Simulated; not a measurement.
# BAs: a test of stability by relaxation, part 2 of 4

Aim: for BAs, break the symmetry and see whether a relaxation comes back.

DFT PBE, scalar-relativistic, plane waves, PAW. Earlier steps stand in the parts before.

## (6) Relaxing from there

File input.yaml:

```yaml
crystal:
  lattice:
    - [0.0, 4.8088223233, -4.8088223233]
    - [4.8088223233, 4.8088223233, 0.0]
    - [4.8088223233, 0.0, -4.8088223233]
  atoms:
    - { symbol: B, position: [-0.114457303, 0.0557191788, 0.4948780807] }
    - { symbol: B, position: [0.0544611667, 0.4736548185, 0.4735648727] }
    - { symbol: B, position: [0.5058404119, 0.0514025324, 0.4817324744] }
    - { symbol: B, position: [0.5137963711, 0.4416757203, 0.5184731844] }
    - { symbol: B, position: [0.0501487648, 0.0213544311, 0.950237556] }
    - { symbol: B, position: [0.0125895551, 0.4531675424, 1.0381653557] }
    - { symbol: B, position: [0.5135086738, 0.0286606681, 0.9841698714] }
    - { symbol: B, position: [0.4633263748, 0.4862647863, 1.0512321711] }
    - { symbol: As, position: [0.1508951493, 0.0845333143, 0.0837260882] }
    - { symbol: As, position: [0.1068493239, 0.5976487662, 0.1481897922] }
    - { symbol: As, position: [0.6234341428, 0.137375693, 0.1439218668] }
    - { symbol: As, position: [0.6057443572, 0.64869568, 0.0858558737] }
    - { symbol: As, position: [0.088002569, 0.1383624008, 0.6772778782] }
    - { symbol: As, position: [0.1171889816, 0.6808485832, 0.594461665] }
    - { symbol: As, position: [0.6419815654, 0.1687136602, 0.6268569777] }
    - { symbol: As, position: [0.6666898955, 0.5319222246, 0.6472562916] }
basis:
  ecutwfc: 420
kpoints:
  mp_grid: { grid: [6, 6, 6] }
hamiltonian:
  xc: pbe
scf:
  occupations: { method: gaussian, width: 0.05 }
output:
  forces: true
  stress: true
  eigenvalues: true
relax:
  adjacent_minimum: "off"
  f_tol: 0.01
  max_steps: 80
  cell: { stress_tol: 0.1 }
```

Started as:

```
> dft run input.yaml --threads 2 --pin off --max-ram 5120MiB --backend cpu --events-out ev --progress --plain --runs-dir out
```

Log:

```text
Warning: RAYON_NUM_THREADS=2 ignored (pool sized by the plan → 2); use --threads N
[... 9 set-up lines as earlier in the session ...]
Crystal: 16 atoms, lattice volume = 222.406 Å³
Basis set: ecut = 420 eV, 4285 PW (Γ), exchange–correlation on 96×96×96 points (8 copies of the dense FFT grid, shifted against one another)
Bands: 88, of which v1, the nominal top of the filled ones, is band 72 counted from 1 (71 counted from 0)
Symmetry: 1 space group operations
Space group: P1 (ITA 1), of the structure as read, at distance tolerance 6.1e-5 Å
k-points: 112 of 216 (time reversal used)
[... 8 set-up lines as earlier in the session ...]
SCF iter   1: F=—  HF=-40073.191367 eV  |F-HF|=—  |Δ(HF+E_count)|=         —  Δρ=5.62e-3  dr2=1.13e-1  ethr=1.77e-3  ⟨swp⟩=5.9  Hψ=37720  notcnv=0  defer=95
preconditioner: auto → Kerker (q_TF=auto, 2.538 Å⁻¹)  [metal: Δε(μ)=0.021 eV  Ē_g=9.764 eV  σ=0.050 eV  W_gap=0.22  n_scr=58 (ndim 8)  ℏωp=19.9 eV  f_vac=0.005  D(μ)=2.42/eV (n_scr^D=14)]
SCF iter   2: F=—  HF=-40073.180799 eV  |F-HF|=—  |Δ(HF+E_count)|=   1.06e-2  Δρ=3.34e-3  dr2=4.14e-2  ethr=7.83e-5  ⟨swp⟩=1.5  Hψ=11525  notcnv=0  defer=521
SCF iter   3: F=—  HF=-40073.174574 eV  |F-HF|=—  |Δ(HF+E_count)|=   6.23e-3  Δρ=6.44e-4  dr2=2.43e-3  ethr=2.88e-5  ⟨swp⟩=2.0  Hψ=12091  notcnv=0  defer=521
SCF iter   4: F=—  HF=-40073.174289 eV  |F-HF|=—  |Δ(HF+E_count)|=   2.85e-4  Δρ=3.31e-4  dr2=5.48e-4  ethr=1.69e-6  ⟨swp⟩=2.0  Hψ=16868  notcnv=0  defer=521
SCF iter   5: F=—  HF=-40073.174239 eV  |F-HF|=—  |Δ(HF+E_count)|=   4.98e-5  Δρ=1.50e-4  dr2=1.32e-4  ethr=3.80e-7  ⟨swp⟩=2.0  Hψ=16865  notcnv=0  defer=521
SCF iter   6: F=—  HF=-40073.174233 eV  |F-HF|=—  |Δ(HF+E_count)|=   6.62e-6  Δρ=6.81e-5  dr2=2.02e-5  ethr=9.14e-8  ⟨swp⟩=2.0  Hψ=16868  notcnv=0  defer=521
SCF iter   7: F=—  HF=-40073.174188 eV  |F-HF|=—  |Δ(HF+E_count)|=   4.47e-5  Δρ=2.24e-5  dr2=2.29e-6  ethr=1.41e-8  ⟨swp⟩=2.0  Hψ=11958  notcnv=0  defer=578
SCF iter   8: F=—  HF=-40073.174189 eV  |F-HF|=—  |Δ(HF+E_count)|=   9.69e-7  Δρ=9.27e-6  dr2=3.24e-7  ethr=1.59e-9  ⟨swp⟩=2.0  Hψ=16872  notcnv=0  defer=578
SCF iter   9: F=—  HF=-40073.174189 eV  |F-HF|=—  |Δ(HF+E_count)|=   1.12e-7  Δρ=4.37e-6  dr2=8.49e-8  ethr=6.94e-11  ⟨swp⟩=9.7  Hψ=47276  notcnv=0
SCF iter  10: F=-40073.174189 eV  HF=-40073.174189 eV  |F-HF|=9.17e-10  |Δ(HF+E_count)|=   2.95e-8  Δρ=1.89e-6  dr2=1.93e-8  ethr=5.90e-11  ⟨swp⟩=4.0  Hψ=34484  notcnv=0
SCF 1 converged in 10 iterations: F = -40073.174189 eV  dr2 = 1.93e-8
relax step   1: F+E_penalty+E_count = -40073.17418908 eV  Δ(F+E_penalty+E_count) = +0.000e0 eV  max|allowed force component| = 2.509e1 eV/Å  Δτ_max = 0.0000 Å  P = +28.934 GPa  Ω = 222.406 Å³  (10 SCF iters, dr2 threshold 1.00e-7 eV, accepted)
Crystal: 16 atoms, lattice volume = 223.939 Å³
Basis set: ecut = 420 eV, 4365 PW (Γ), exchange–correlation on 96×96×96 points (8 copies of the dense FFT grid, shifted against one another)
Initial density: handed on by an earlier stage of this run
Initial wavefunctions: those handed on with the density
iter 1 solved again at ethr=1.02e-3 eV; its pass at ethr=3.10e-3 eV (dr2=1.47e0 eV) is discarded
SCF iter   1: F=—  HF=-40087.801911 eV  |F-HF|=—  |Δ(HF+E_count)|=         —  Δρ=2.26e-2  dr2=1.47e0  ethr=1.02e-3  ⟨swp⟩=2.0  Hψ=43597  notcnv=0
preconditioner: auto → Resta (q_TF=auto, 2.535 Å⁻¹)  ε∞=5.0  [insulator: Δε(μ)=0.148 eV  Ē_g=9.969 eV  σ=0.050 eV  W_gap=0.96  n_scr=58 (ndim 8)  ℏωp=19.9 eV  f_vac=0.002  D(μ)=0.03/eV (n_scr^D=0)  ε∞_Penn≈5.0]
SCF iter   2: F=—  HF=-40087.460234 eV  |F-HF|=—  |Δ(HF+E_count)|=   3.42e-1  Δρ=1.11e-2  dr2=2.71e-1  ethr=1.02e-3  ⟨swp⟩=3.2  Hψ=15123  notcnv=0
SCF iter   3: F=—  HF=-40087.389433 eV  |F-HF|=—  |Δ(HF+E_count)|=   7.08e-2  Δρ=2.47e-3  dr2=1.25e-2  ethr=1.88e-4  ⟨swp⟩=3.2  Hψ=20942  notcnv=0  defer=217
SCF iter   4: F=—  HF=-40087.386086 eV  |F-HF|=—  |Δ(HF+E_count)|=   3.35e-3  Δρ=7.30e-4  dr2=1.02e-3  ethr=8.68e-6  ⟨swp⟩=2.0  Hψ=18992  notcnv=0  defer=254
SCF iter   5: F=—  HF=-40087.386062 eV  |F-HF|=—  |Δ(HF+E_count)|=   2.40e-5  Δρ=2.60e-4  dr2=1.46e-4  ethr=7.06e-7  ⟨swp⟩=2.0  Hψ=17204  notcnv=0  defer=254
SCF iter   6: F=—  HF=-40087.386119 eV  |F-HF|=—  |Δ(HF+E_count)|=   5.68e-5  Δρ=6.05e-5  dr2=1.03e-5  ethr=1.02e-7  ⟨swp⟩=2.0  Hψ=17183  notcnv=0  defer=254
SCF iter   7: F=-40087.386125 eV  HF=-40087.386125 eV  |F-HF|=1.05e-7  |Δ(HF+E_count)|=   6.11e-6  Δρ=2.06e-5  dr2=1.04e-6  ethr=1.11e-9  ⟨swp⟩=8.2  Hψ=48716  notcnv=0
SCF 2 converged in 7 iterations: F = -40087.386125 eV  dr2 = 1.04e-6
relax step   2: F+E_penalty+E_count = -40087.38612485 eV  Δ(F+E_penalty+E_count) = -1.421e1 eV  max|allowed force component| = 1.012e1 eV/Å  Δτ_max = 0.1989 Å  P = +10.614 GPa  Ω = 223.939 Å³  energy of the carried Pulay correction = -9.766e-4 eV  (7 SCF iters, dr2 threshold 1.60e-6 eV, accepted)
Crystal: 16 atoms, lattice volume = 222.444 Å³
Basis set: ecut = 420 eV, 4333 PW (Γ), exchange–correlation on 96×96×96 points (8 copies of the dense FFT grid, shifted against one another)
iter 1 solved again at ethr=4.78e-4 eV; its pass at ethr=3.10e-3 eV (dr2=6.88e-1 eV) is discarded
SCF iter   1: F=—  HF=-40094.462240 eV  |F-HF|=—  |Δ(HF+E_count)|=         —  Δρ=1.69e-2  dr2=6.95e-1  ethr=4.78e-4  ⟨swp⟩=2.3  Hψ=40845  notcnv=0
preconditioner: auto → Resta (q_TF=auto, 2.538 Å⁻¹)  ε∞=4.8  [insulator: Δε(μ)=0.820 eV  Ē_g=10.258 eV  σ=0.050 eV  W_gap=1.00  n_scr=58 (ndim 8)  ℏωp=19.9 eV  f_vac=0.001  D(μ)=0.00/eV (n_scr^D=0)  ε∞_Penn≈4.8]
SCF iter   2: F=—  HF=-40094.318059 eV  |F-HF|=—  |Δ(HF+E_count)|=   1.44e-1  Δρ=8.64e-3  dr2=1.51e-1  ethr=4.78e-4  ⟨swp⟩=3.2  Hψ=14854  notcnv=0  defer=1
SCF iter   3: F=—  HF=-40094.284102 eV  |F-HF|=—  |Δ(HF+E_count)|=   3.40e-2  Δρ=1.52e-3  dr2=4.81e-3  ethr=1.05e-4  ⟨swp⟩=3.0  Hψ=19928  notcnv=0  defer=10
SCF iter   4: F=—  HF=-40094.282888 eV  |F-HF|=—  |Δ(HF+E_count)|=   1.21e-3  Δρ=5.16e-4  dr2=6.81e-4  ethr=3.34e-6  ⟨swp⟩=2.0  Hψ=17958  notcnv=0  defer=10
SCF iter   5: F=—  HF=-40094.282856 eV  |F-HF|=—  |Δ(HF+E_count)|=   3.21e-5  Δρ=1.88e-4  dr2=1.09e-4  ethr=4.73e-7  ⟨swp⟩=2.0  Hψ=17860  notcnv=0  defer=10
SCF iter   6: F=—  HF=-40094.282897 eV  |F-HF|=—  |Δ(HF+E_count)|=   4.10e-5  Δρ=4.73e-5  dr2=6.32e-6  ethr=7.54e-8  ⟨swp⟩=2.0  Hψ=17858  notcnv=0  defer=10
SCF iter   7: F=-40094.282902 eV  HF=-40094.282902 eV  |F-HF|=2.42e-8  |Δ(HF+E_count)|=   4.93e-6  Δρ=1.02e-5  dr2=2.99e-7  ethr=1.11e-9  ⟨swp⟩=6.8  Hψ=42507  notcnv=0
SCF 3 converged in 7 iterations: F = -40094.282902 eV  dr2 = 2.99e-7
relax step   3: F+E_penalty+E_count = -40094.28290168 eV  Δ(F+E_penalty+E_count) = -6.897e0 eV  max|allowed force component| = 4.888e0 eV/Å  Δτ_max = 0.1946 Å  P = +3.066 GPa  Ω = 222.444 Å³  energy of the carried Pulay correction = -2.411e-5 eV  (7 SCF iters, dr2 threshold 1.60e-6 eV, accepted)
[... 11 lines left out ...]
relax step   4: F+E_penalty+E_count = -40096.35188771 eV  Δ(F+E_penalty+E_count) = -2.069e0 eV  max|allowed force component| = 1.682e0 eV/Å  Δτ_max = 0.1993 Å  P = +1.674 GPa  Ω = 220.436 Å³  energy of the carried Pulay correction = +1.264e-3 eV  (7 SCF iters, dr2 threshold 1.60e-6 eV, accepted)
[... 10 lines left out ...]
relax step   5: F+E_penalty+E_count = -40096.84180911 eV  Δ(F+E_penalty+E_count) = -4.899e-1 eV  max|allowed force component| = 1.705e-2 eV/Å  Δτ_max = 0.1491 Å  P = +0.242 GPa  Ω = 222.075 Å³  energy of the carried Pulay correction = +2.118e-4 eV  (6 SCF iters, dr2 threshold 1.60e-6 eV, accepted)
[... 9 lines left out ...]
relax step   6: F+E_penalty+E_count = -40096.84247594 eV  Δ(F+E_penalty+E_count) = -6.668e-4 eV  max|allowed force component| = 1.013e-3 eV/Å  Δτ_max = 0.0034 Å  P = -0.004 GPa  Ω = 222.486 Å³  energy of the carried Pulay correction = -5.147e-5 eV  (5 SCF iters, dr2 threshold 7.57e-7 eV, accepted)
Initial wavefunctions: pseudopotential atomic-orbital guess (no wavefunctions were taken with the density)
iter 1 solved again at ethr=3.78e-8 eV; its pass at ethr=3.10e-3 eV (dr2=5.44e-5 eV) is discarded
SCF iter   1: F=—  HF=-40096.842686 eV  |F-HF|=—  |Δ(HF+E_count)|=         —  Δρ=6.86e-6  dr2=8.50e-8  ethr=3.78e-8  ⟨swp⟩=3.7  Hψ=57976  notcnv=0
preconditioner: auto → Resta (q_TF=auto, 2.537 Å⁻¹)  ε∞=4.7  [insulator: Δε(μ)=1.212 eV  Ē_g=10.411 eV  σ=0.050 eV  W_gap=1.00  n_scr=58 (ndim 8)  ℏωp=19.9 eV  f_vac=0.001  D(μ)=0.00/eV (n_scr^D=0)  ε∞_Penn≈4.7]
SCF iter   2: F=—  HF=-40096.842689 eV  |F-HF|=—  |Δ(HF+E_count)|=   3.28e-6  Δρ=4.31e-6  dr2=3.61e-8  ethr=5.91e-11  ⟨swp⟩=2.0  Hψ=17321  notcnv=0
SCF iter   3: F=—  HF=-40096.842689 eV  |F-HF|=—  |Δ(HF+E_count)|=   5.19e-8  Δρ=1.18e-6  dr2=4.12e-9  ethr=2.51e-11  ⟨swp⟩=2.0  Hψ=13434  notcnv=0
SCF iter   4: F=-40096.842689 eV  HF=-40096.842689 eV  |F-HF|=2.11e-10  |Δ(HF+E_count)|=   3.09e-9  Δρ=3.84e-7  dr2=2.71e-10  ethr=1.00e-12  ⟨swp⟩=3.3  Hψ=38340  notcnv=0
SCF 7 converged in 4 iterations: F = -40096.842689 eV  dr2 = 2.71e-10
relax step   7: F+E_penalty+E_count = -40096.84268913 eV  Δ(F+E_penalty+E_count) = -2.132e-4 eV  max|allowed force component| = 1.023e-3 eV/Å  Δτ_max = 0.0000 Å  P = -0.008 GPa  Ω = 222.486 Å³  stress off target by 1.27e-2 GPa  SCF on the basis re-selected at this cell (its energy is not comparable with the rows above)  (4 SCF iters)
basis re-selected at this cell: Δ(F+E_penalty+E_count) = -2.132e-4 eV, ΔP = -0.005 GPa vs the last step (what re-selecting the basis moved, of the pressure what is left beyond the Pulay correction that the steps carried, after the strain that the cell walked since its last selection, with what the two solves' SCF thresholds leave and, on support functions, any second-order correction that the steps lacked; it is no measure of the basis error at this ecutwfc). This SCF's stress stands 1.27e-2 GPa from its target on what of the cell is left free (relax.cell.stress_tol is 1.00e-1 GPa) and its largest allowed force component is 1.02e-3 eV/Å (relax.f_tol is 1.00e-2 eV/Å): within both
SCF converged after 4 iterations
Free energy (F): -40096.842689 eV
Harris-Foulkes:  -40096.842689 eV  (|F-HF|=2.11e-10)
Internal energy: -40096.842689 eV  (E = F + TS)
E sigma→0 (E₀):  -40096.842689 eV
Fermi energy:    11.410297 eV
--- Per-component energies (eV) ---
  E_band       = -1721.082642
  E_kinetic    = 1209.533903
  E_local      = -13693.381269  (includes V_loc(G=0)·N_el)
  E_nonlocal   = -5262.610321
  E_hartree    = 7573.884525
  E_xc         = -888.855514
  E_vxc        = -937.876539  (∫ρ·V_xc dr)
  E_paw        = -15322.232106  (= ΣΔE_a)
  E_vpaw       = 1815.481739  (= ΣTr[D̂ρ^β])
  E_aug_tail   = 0.000045  (compensation charges beyond the density's cutoff)
  E_ewald      = -13713.181951
  E_smearing   = -0.000000  (= −TS)
  E_closure    = 0.000000  (closes the sum)
  Σ components = -40096.842689   (vs F -40096.842689, Δ=0.00e0)
--- Forces (eV/Å), atoms counted from 1 ---
  atom   1  B     -0.00074380    -0.00019708     0.00001770
  atom   2  B      0.00015112    -0.00001931    -0.00041936
  atom   3  B      0.00044350     0.00012066     0.00008034
  atom   4  B      0.00049074     0.00025484    -0.00009710
  atom   5  B      0.00023407     0.00013096    -0.00015057
  atom   6  B      0.00031238    -0.00019357    -0.00018743
  atom   7  B      0.00039628     0.00005220    -0.00021396
  atom   8  B      0.00021866    -0.00016207     0.00008632
  atom   9  As    -0.00018681    -0.00050589    -0.00013630
  atom  10  As     0.00006823     0.00014640     0.00021561
  atom  11  As    -0.00019251     0.00011813    -0.00001263
  atom  12  As    -0.00049326    -0.00016379    -0.00011461
  atom  13  As     0.00000977     0.00037507    -0.00015811
  atom  14  As    -0.00029064     0.00002813     0.00001716
  atom  15  As    -0.00038111    -0.00017078     0.00005647
  atom  16  As    -0.00004809     0.00018772     0.00102335
  max |Σ_I F_I| component: 1.15e-5 eV/Å
--- Stress (GPa, compression-positive) ---
       -0.009943      -0.001739      -0.000415
       -0.001739      -0.010588       0.003186
       -0.000415       0.003186      -0.004702
  P = ⅓ Tr σ = -0.0084 GPa (-0.084 kbar)
--- Band table (eV; the first three rows and the last of 112) ---
  k-point 0: bands = ["-24.9847", "-24.9847", "-24.9847", "-24.9798", "-24.9798", "-24.9798", "-24.9769", "-24.9769", "-24.9769", "-24.9769", "-24.9745", "-24.9745", "-24.9745", "-24.9745", "-24.9745", "-24.9745", "-24.9745", "-24.9745", "-24.9652", "-24.9652", "-24.9652", "-24.9652", "-24.9652", "-24.9652", "-24.9647", "-24.9647", "-24.9647", "-24.9592", "-24.9592", "-24.9568", "-24.9568", "-24.9568", "-24.9568", "-24.9568", "-24.9568", "-24.9568", "-24.9568", "-24.9537", "-24.9537", "-24.9537", "-4.4154", "-1.6187", "-1.6186", "-1.6185", "-1.6184", "-0.3385", "-0.3385", "-0.3383", "2.1729", "2.1729", "2.1729", "2.1729", "2.3975", "2.3976", "2.3978", "6.8136", "6.8138", "6.8138", "6.8140", "6.8140", "6.8141", "9.0194", "9.0195", "9.0196", "9.0196", "9.0198", "9.0199", "9.0199", "9.0200", "10.8045", "10.8045", "10.8048", "12.2683", "12.2686", "12.2687", "12.2717", "12.2721", "12.2721", "13.3765", "13.3766", "13.3767", "13.3768", "14.0603", "14.0605", "14.0608", "15.2221", "15.5747", "15.5748"]
  k-point 1: bands = ["-24.9840", "-24.9840", "-24.9840", "-24.9796", "-24.9794", "-24.9794", "-24.9771", "-24.9769", "-24.9769", "-24.9768", "-24.9747", "-24.9747", "-24.9744", "-24.9743", "-24.9743", "-24.9738", "-24.9738", "-24.9738", "-24.9660", "-24.9660", "-24.9660", "-24.9657", "-24.9657", "-24.9657", "-24.9642", "-24.9642", "-24.9642", "-24.9592", "-24.9592", "-24.9574", "-24.9574", "-24.9574", "-24.9571", "-24.9571", "-24.9567", "-24.9567", "-24.9567", "-24.9540", "-24.9540", "-24.9540", "-4.3033", "-1.9972", "-1.5792", "-1.5792", "-1.5791", "-0.5208", "-0.5207", "-0.5206", "2.3243", "2.3243", "2.3244", "2.6832", "2.6832", "2.6834", "2.7733", "6.4471", "6.4473", "6.4473", "6.9181", "6.9183", "6.9184", "8.4024", "8.4025", "8.4027", "8.7934", "8.7936", "8.7937", "9.0953", "9.0956", "9.7740", "10.5914", "10.5915", "12.3193", "12.3196", "12.3197", "13.0257", "13.0260", "13.0260", "13.4210", "13.8532", "13.8532", "13.8534", "14.1719", "14.3417", "14.3420", "15.4545", "15.4545", "15.4547"]
  k-point 2: bands = ["-24.9821", "-24.9821", "-24.9821", "-24.9791", "-24.9781", "-24.9781", "-24.9778", "-24.9778", "-24.9778", "-24.9776", "-24.9754", "-24.9754", "-24.9730", "-24.9730", "-24.9730", "-24.9719", "-24.9719", "-24.9719", "-24.9679", "-24.9679", "-24.9679", "-24.9672", "-24.9672", "-24.9672", "-24.9630", "-24.9630", "-24.9630", "-24.9591", "-24.9591", "-24.9591", "-24.9590", "-24.9590", "-24.9579", "-24.9579", "-24.9563", "-24.9563", "-24.9563", "-24.9548", "-24.9548", "-24.9548", "-3.9710", "-2.7325", "-1.4510", "-1.4509", "-1.4509", "-0.8834", "-0.8833", "-0.8832", "2.7314", "2.7314", "2.7314", "3.1914", "3.1914", "3.1916", "4.1661", "5.9124", "5.9125", "5.9125", "7.2081", "7.2081", "7.2083", "7.2231", "7.2233", "7.2235", "7.8809", "8.2708", "8.2710", "8.2711", "9.3199", "9.3202", "10.1387", "10.1389", "12.6598", "12.6600", "12.6602", "13.5531", "13.8213", "13.8215", "13.8217", "14.0113", "14.6634", "14.6637", "14.6638", "14.9309", "14.9311", "15.6071", "15.6074", "16.2591"]
  k-point 111: bands = ["-24.9798", "-24.9798", "-24.9798", "-24.9798", "-24.9798", "-24.9798", "-24.9784", "-24.9784", "-24.9766", "-24.9766", "-24.9766", "-24.9766", "-24.9705", "-24.9705", "-24.9705", "-24.9705", "-24.9705", "-24.9705", "-24.9694", "-24.9694", "-24.9694", "-24.9694", "-24.9694", "-24.9694", "-24.9611", "-24.9611", "-24.9611", "-24.9611", "-24.9611", "-24.9611", "-24.9586", "-24.9586", "-24.9586", "-24.9586", "-24.9557", "-24.9557", "-24.9557", "-24.9557", "-24.9557", "-24.9557", "-3.4335", "-3.4334", "-1.2173", "-1.2173", "-1.2172", "-1.2172", "-1.2171", "-1.2170", "3.1933", "3.1934", "3.1934", "3.1935", "3.1936", "3.1936", "5.9334", "5.9335", "6.1642", "6.1643", "6.1644", "6.1644", "6.1644", "6.1646", "7.6977", "7.6977", "7.6979", "7.6979", "7.6980", "7.6980", "9.6804", "9.6805", "9.6806", "9.6808", "13.2026", "13.2027", "13.2029", "13.2029", "13.2030", "13.2030", "13.7628", "13.7628", "15.4193", "15.4193", "15.4196", "15.4197", "16.5944", "16.5948", "16.5949", "16.5950"]
--- Relaxed structure (6 steps of the walk, 6 accepted, 1 SCFs on fresh bases) ---
  F+E_penalty+E_count = -40096.84268913 eV   max|allowed force component| = 1.023e-3 eV/Å   (the final SCF, on the basis selected at the relaxed cell)
  cell:  # Å, volume = 222.4864 Å³
    - [1.7783659252543532e-5, 4.809500102247516, -4.809360818878061]
    - [4.809463787002291, 4.809479052936003, -3.8832970765604726e-5]
    - [4.809432334723017, 7.028525004001312e-5, -4.8093083172872735]
  atoms:
    - { symbol: B, position: [-8.625810969692393e-6, 1.743963460223985e-5, 0.4999992282595496] }
    - { symbol: B, position: [4.562574633770744e-6, 0.4999982751788411, 0.49999612611701155] }
    - { symbol: B, position: [0.5000047817950722, -1.8263851773059336e-5, 0.5000067977724679] }
    - { symbol: B, position: [0.49999750523879444, 0.4999990810712528, 0.5000001600426418] }
    - { symbol: B, position: [-5.186056779571402e-7, -3.5958856927642557e-6, 1.0000019891598633] }
    - { symbol: B, position: [-1.4411443982620398e-8, 0.5000105886077895, 0.9999890277082135] }
    - { symbol: B, position: [0.49999510622758664, 4.8738086112498635e-6, 0.999996001413895] }
    - { symbol: B, position: [0.5000073189727257, 0.4999906182144527, 1.0000082136900363] }
    - { symbol: As, position: [0.1249957468919679, 0.12501281325146357, 0.12499295378903967] }
    - { symbol: As, position: [0.12500609005694285, 0.6249955245598118, 0.12499775700034055] }
    - { symbol: As, position: [0.6249994251384234, 0.12499127509643027, 0.12500671062267388] }
    - { symbol: As, position: [0.6249977858067115, 0.6250077083959245, 0.1250001364013132] }
    - { symbol: As, position: [0.1250010299013266, 0.12499636169940492, 0.6250023288478965] }
    - { symbol: As, position: [0.12499612040873509, 0.6250131343552121, 0.6249921075305864] }
    - { symbol: As, position: [0.6249942806773772, 0.12500369809787581, 0.6249985072675317] }
    - { symbol: As, position: [0.6250094050377958, 0.6249804679657915, 0.6250119541769407] }
```

It took 7.4 min on 2 threads of Intel Xeon 6975P-C (Granite Rapids), shared host; peak memory 1.7 GiB.

The steps of the relaxation:

| step | energy from step 1 (eV/cell) | largest force component (eV/Å) | pressure (GPa) | volume (Å³) |
| --- | --- | --- | --- | --- |
| 1 | 0.0000 | 25.0944 | 28.93 | 222.41 |
| 2 | -14.2119 | 10.1188 | 10.61 | 223.94 |
| 3 | -21.1087 | 4.8884 | 3.07 | 222.44 |
| 4 | -23.1777 | 1.6824 | 1.67 | 220.44 |
| 5 | -23.6676 | 0.0171 | 0.24 | 222.07 |
| 6 | -23.6683 | 0.0010 | 0.00 | 222.49 |
| 7 | -23.6685 | 0.0010 | -0.01 | 222.49 |

Step 1 is the start. Step 7 repeats the geometry before it on a plane-wave basis chosen anew for that cell, so its energy need not be comparable with the rows above.

|  | before | after | change |
| --- | --- | --- | --- |
| a (Å) | 6.801 | 6.802 | 0.0 % |
| b (Å) | 6.801 | 6.802 | 0.0 % |
| c (Å) | 6.801 | 6.801 | 0.0 % |
| volume (Å³/atom) | 13.90 | 13.91 | 0.0 % |
| shortest distance (Å) | 1.439 | 2.082 | +44.7 % |
| space group (0.01 Å) | P1 | F-43m | changed |

[end of part 2 of 4]
